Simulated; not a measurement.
# As: stress in a strained cell

As is deformed so: equal xx and yy strain of -2 %. What stress and forces result, by LAPW, PAW and all-electron datasets made for the crystal?

Computed with an electronic-structure code (DFT LDA, scalar-relativistic, unless a step's input says otherwise).

## Step 1: The system as given

The structure is trigonal, space group R-3m (No. 166). Conventional cell: a = 3.759 Å, b = 3.759 Å, c = 10.457 Å, α = 90.00°, β = 90.00°, γ = 120.00°. Around As (site symmetry 3m) lie 3 As at 2.52 Å.

As a file:

```cif
data_structure
_symmetry_space_group_name_H-M 'R-3m:H'
_symmetry_Int_Tables_number 166
_cell_length_a 3.7595
_cell_length_b 3.7595
_cell_length_c 10.4573
_cell_angle_alpha 90.000
_cell_angle_beta 90.000
_cell_angle_gamma 120.000
_cell_volume 128.00
loop_
_atom_site_label
_atom_site_type_symbol
_atom_site_symmetry_multiplicity
_atom_site_Wyckoff_symbol
_atom_site_fract_x
_atom_site_fract_y
_atom_site_fract_z
_atom_site_occupancy
As1 As 6 c 0.33333 0.66667 0.89421 1
```

The file gives the conventional cell by its symmetry; the runs use the cell typed in the input.

Atoms are numbered in the order of the input: As1, As2.

## Step 2: After the deformation

Space group R-3m before, R-3m after.

## Step 3: Full-potential LAPW

File input.yaml:

```yaml
crystal:
  lattice:
    - [1.8421544684, 1.0635683782, 3.48577]
    - [-1.8421544684, 1.0635683782, 3.48577]
    - [0.0, -2.1271367564, 3.48577]
  atoms:
    - { symbol: As, position: [0.22754, 0.22754, 0.22754] }
    - { symbol: As, position: [0.77246, 0.77246, 0.77246] }
kpoints:
  mp_grid: { grid: [13, 13, 13] }
  band_path:
    path:
      - [0.0, 0.0, 0.0]
      - [0.5, 0.5, 0.5]
      - [0.7712689966, 0.2287310034, 0.5]
      - [0.5, -0.2287310034, 0.2287310034]
      - [0.5, 0.0, 0.0]
      - [0.0, 0.0, 0.0]
      - [0.3643655017, -0.3643655017, 0.0]
      - [0.6356344983, 0.0, 0.3643655017]
      - [0.5, 0.0, 0.5]
    npoints: 5
scf:
  occupations: { method: fermi_dirac, width: 0.05 }
hamiltonian:
  xc: lda
  pseudopotentials: { kind: all_electron, lapw: { basis_error: 0.001 } }
output:
  forces: true
  stress: true
  eigenvalues: true
```

Run with:

```
dft run input.yaml --threads 1 --pin off --max-ram 3072MiB --backend cpu --events-out ev --progress --plain --runs-dir out
```

The log of the run, cut to the lines that bear on the results:

```text
LAPW: plane waves up to 8.870 Å⁻¹, error target 1.0e-3 eV per atom; small_component_spin mean_spin; As in spheres of 1.240 Å, 23 of its electrons in bands, Dirac shells []
[...]
Pseudopotentials: kind: all_electron
Pseudopotential: As, LAPW, valence charge 23, Koelling and Harmon's equation, gaussian nucleus
Functional definition: SPW92
[...]
Crystal: 2 atoms, lattice volume = 40.977 Å³
Basis set: ecut = 299.76596010087644 eV, 477 PW (Γ), exchange–correlation at level 2
Bands: 28, of which v1, the nominal top of the filled ones, is band 23 counted from 1 (22 counted from 0)
Symmetry: 12 space group operations
Space group: R-3m (ITA 166), of the structure as read, at distance tolerance 3.4e-5 Å
k-points: 231 of 2197
[...]
SCF iter   1: F=—  HF=-122883.177208 eV  |F-HF|=—  |Δ(HF+E_count)|=         —  Δρ=2.08e-2  dr2=1.39e-1  ethr=3.01e-4  ⟨swp⟩=3.0  Hψ=41714  notcnv=0
[...]
the basis was enlarged: its passes take 105.0 KiB over the memory plan, 1 of 1 planned eigensolver slots
[...]
SCF iter   9: F=-122883.133827 eV  HF=-122883.133827 eV  |F-HF|=5.30e-9  |Δ(HF+E_count)|=   8.56e-8  Δρ=6.31e-6  dr2=2.58e-8  ethr=2.34e-10  ⟨swp⟩=2.0  Hψ=18210  notcnv=0
[...]
NSCF: frozen V_eff on 41 k-points
SCF converged after 9 iterations
Free energy (F): -122883.133827 eV
[...]
E sigma→0 (E₀):  -122883.132825 eV
Entropy (-TS):   -0.002004 eV (-1.002 meV/atom)
Fermi energy:    12.046616 eV
[...]
--- Forces (eV/Å), atoms counted from 1 ---
  atom   1  As     0.00000000    -0.00000000     0.30792400
  atom   2  As    -0.00000000     0.00000000    -0.30792400
[...]
--- Stress (GPa, compression-positive) ---
        3.079843      -0.000000      -0.000000
       -0.000000       3.079843      -0.000000
       -0.000000      -0.000000       0.242324
  P = ⅓ Tr σ = 2.1340 GPa (21.340 kbar)
--- Band table (eV; the first three rows and the last of 231) ---
[...]
```

Run time: 68 s. Hardware: 1 thread of Arm Neoverse V1, shared host; peak memory 0.7 GiB.

Result: pressure 2.13 GPa; no gap; largest force 0.308 eV/Å.

## Step 4: PAW with frozen cores

File input.yaml:

```yaml
crystal:
  lattice:
    - [1.8421544684, 1.0635683782, 3.48577]
    - [-1.8421544684, 1.0635683782, 3.48577]
    - [0.0, -2.1271367564, 3.48577]
  atoms:
    - { symbol: As, position: [0.22754, 0.22754, 0.22754] }
    - { symbol: As, position: [0.77246, 0.77246, 0.77246] }
kpoints:
  mp_grid: { grid: [13, 13, 13] }
scf:
  occupations: { method: fermi_dirac, width: 0.05 }
hamiltonian:
  xc: lda
  pseudopotentials: { kind: paw }
output:
  forces: true
  stress: true
  eigenvalues: true
  efg: { contact_densities: true }
```

Run with:

```
dft run input.yaml --threads 1 --pin off --max-ram 3072MiB --backend cpu --events-out ev --progress --plain --runs-dir out
```

The log of the run, cut to the lines that bear on the results:

```text
[...]
Pseudopotentials: kind: paw
Pseudopotential: As, paw, valence charge 15, recommended cutoff 420 eV (normal)
[... 1 set-up line as earlier in the session ...]
[...]
Crystal: 2 atoms, lattice volume = 40.977 Å³
Basis set: ecut = 420 eV, 797 PW (Γ)
Bands: 19, of which v1, the nominal top of the filled ones, is band 15 counted from 1 (14 counted from 0)
[... 2 set-up lines as earlier in the session ...]
k-points: 231 of 2197
[...]
SCF iter   1: F=—  HF=-9547.322328 eV  |F-HF|=—  |Δ(HF+E_count)|=         —  Δρ=5.10e-3  dr2=5.20e-3  ethr=1.77e-3  ⟨swp⟩=5.8  Hψ=21048  notcnv=0
[...]
SCF iter   7: F=-9547.319400 eV  HF=-9547.319400 eV  |F-HF|=1.72e-8  |Δ(HF+E_count)|=   6.44e-8  Δρ=4.24e-6  dr2=7.81e-9  ethr=1.75e-10  ⟨swp⟩=4.1  Hψ=15877  notcnv=0
[...]
SCF converged after 7 iterations
Free energy (F): -9547.319400 eV
[...]
  atom   1  As     0.00000000    -0.00000000     0.30865469
  atom   2  As    -0.00000000     0.00000000    -0.30865469
[...]
--- Stress (GPa, compression-positive) ---
        3.059487      -0.000000      -0.000000
       -0.000000       3.059487      -0.000000
       -0.000000      -0.000000       0.216925
  P = ⅓ Tr σ = 2.1120 GPa (21.120 kbar)
--- PAW observables at the nuclei: V_zz in 10²¹ V/m², potentials from the cell's mean, atoms counted from 1 ---
  atom   1  As V_zz =    -4.509407   η = 0.0000   by run symmetry: allowed
            electrostatic potential = -4516.189386 V   contact ρ = 234376.911492 e/Å³
  atom   2  As V_zz =    -4.509407   η = 0.0000   by run symmetry: allowed
            electrostatic potential = -4516.189386 V   contact ρ = 234376.911492 e/Å³
--- Band table (eV; the first three rows and the last of 231) ---
  k-point 0: bands = ["-25.2158", "-25.2158", "-25.1623", "-25.1623", "-25.1331", "-25.0840", "-25.0840", "-25.0732", "-25.0338", "-25.0338", "-4.2388", "5.5037", "8.4306", "9.2792", "9.2792", "13.0431", "14.2747", "14.2747", "18.2001"]
[...]
```

It took 10 s on 1 thread of Arm Neoverse V1, shared host; peak memory 0.43 GiB.

Read from it: pressure 2.11 GPa; no gap; largest force 0.309 eV/Å; Vzz As1 -4.51 (η = 0.00) (10²¹ V/m²).

## Step 5: All-electron PAW on datasets made for the crystal

Edit input.yaml of step 4 so:

```diff
@@ -14,3 +14,3 @@
   xc: lda
-  pseudopotentials: { kind: paw }
+  pseudopotentials: { kind: all_electron, datasets: crystal }
 output:
```

Run with:

```
dft run input.yaml --threads 1 --pin off --max-ram 3072MiB --backend cpu --events-out ev --progress --plain --runs-dir out
```

The log of the run, cut to the lines that bear on the results:

```text
[...]
[... 1 set-up line as earlier in the session ...]
Pseudopotential: As, paw, valence charge 15, recommended cutoff 200 eV (normal), Koelling and Harmon's equation, gaussian nucleus
[... 1 set-up line as earlier in the session ...]
[...]
Crystal: 2 atoms, lattice volume = 40.977 Å³
Basis set: ecut = 200 eV, 285 PW (Γ)
Bands: 9, of which v1, the nominal top of the filled ones, is band 5 counted from 1 (4 counted from 0)
[... 2 set-up lines as earlier in the session ...]
k-points: 231 of 2197
[...]
SCF iter   1: F=—  HF=-122883.204295 eV  |F-HF|=—  |Δ(HF+E_count)|=         —  Δρ=2.46e-2  dr2=1.86e-1  ethr=1.96e-3  ⟨swp⟩=3.3  Hψ=13708  notcnv=0
[...]
SCF iter   7: F=-122883.134452 eV  HF=-122883.134452 eV  |F-HF|=9.60e-10  |Δ(HF+E_count)|=   3.49e-8  Δρ=2.12e-6  dr2=1.19e-9  ethr=1.17e-10  ⟨swp⟩=4.0  Hψ=5024  notcnv=0  defer=1
[...]
--- Forces (eV/Å), atoms counted from 1 ---
  atom   1  As     0.00000000    -0.00000000     0.30815032
  atom   2  As    -0.00000000     0.00000000    -0.30815032
[...]
--- Stress (GPa, compression-positive) ---
        3.076068      -0.000000      -0.000000
       -0.000000       3.076068      -0.000000
       -0.000000      -0.000000       0.238001
  P = ⅓ Tr σ = 2.1300 GPa (21.300 kbar)
  It holds what live shells' own plane waves past their cutoff add
--- PAW observables at the nuclei: V_zz in 10²¹ V/m², potentials from the cell's mean, atoms counted from 1 ---
  atom   1  As V_zz =    -4.576344   η = 0.0000   by run symmetry: allowed
            electrostatic potential = -4512.679073 V   contact ρ = 234444.057624 e/Å³
  atom   2  As V_zz =    -4.576344   η = 0.0000   by run symmetry: allowed
            electrostatic potential = -4512.679073 V   contact ρ = 234444.057624 e/Å³
--- Band table (eV; the first three rows and the last of 231) ---
  k-point 0: bands = ["-3.5462", "6.1917", "9.1208", "9.9708", "9.9708", "13.7374", "14.9660", "14.9660"]
[...]
```

Run time: 12 s. Hardware: 1 thread of Arm Neoverse V1, shared host; peak memory 0.43 GiB.

Read from it: pressure 2.13 GPa; no gap; largest force 0.308 eV/Å; Vzz As1 -4.58 (η = 0.00) (10²¹ V/m²).

## Step 6: Side by side

Stress (GPa, compression positive):

| method | xx | yy | zz | yz | xz | xy |
| --- | --- | --- | --- | --- | --- | --- |
| LAPW | 3.08 | 3.08 | 0.24 | 0.00 | 0.00 | 0.00 |
| PAW | 3.06 | 3.06 | 0.22 | 0.00 | 0.00 | 0.00 |
| crystal datasets | 3.08 | 3.08 | 0.24 | 0.00 | 0.00 | 0.00 |

Forces (eV/Å):

| atom | LAPW x | LAPW y | LAPW z | PAW x | PAW y | PAW z | crystal datasets x | crystal datasets y | crystal datasets z |
| --- | --- | --- | --- | --- | --- | --- | --- | --- | --- |
| As1 | 0.000 | 0.000 | 0.308 | 0.000 | 0.000 | 0.309 | 0.000 | 0.000 | 0.308 |
| As2 | 0.000 | 0.000 | -0.308 | 0.000 | 0.000 | -0.309 | 0.000 | 0.000 | -0.308 |

| method | pressure (GPa) | largest force (eV/Å) | Vzz As1 (10²¹ V/m²) | SCF cycles, all passes |
| --- | --- | --- | --- | --- |
| LAPW | 2.13 | 0.308 | – | 9 |
| PAW | 2.11 | 0.309 | -4.51 | 7 |
| crystal datasets | 2.13 | 0.308 | -4.58 | 7 |

## Step 7: Outcome

| quantity | value |
| --- | --- |
| pressure | LAPW 2.13, PAW 2.11, crystal datasets 2.13 GPa |
| largest shear or deviatoric stress (LAPW) | 1.89 GPa |

What this shows: The largest part of the stress beyond the pressure is 1.89 GPa in size, in the zz component; the atoms are carried along and not relaxed. No run of the undeformed cell stands beside it, so the pressure holds what the given cell had before the change. PAW: stress within 0.03 GPa of LAPW, forces within 1 meV/Å. Crystal datasets: stress within 0.01 GPa of LAPW, forces within 1 meV/Å.
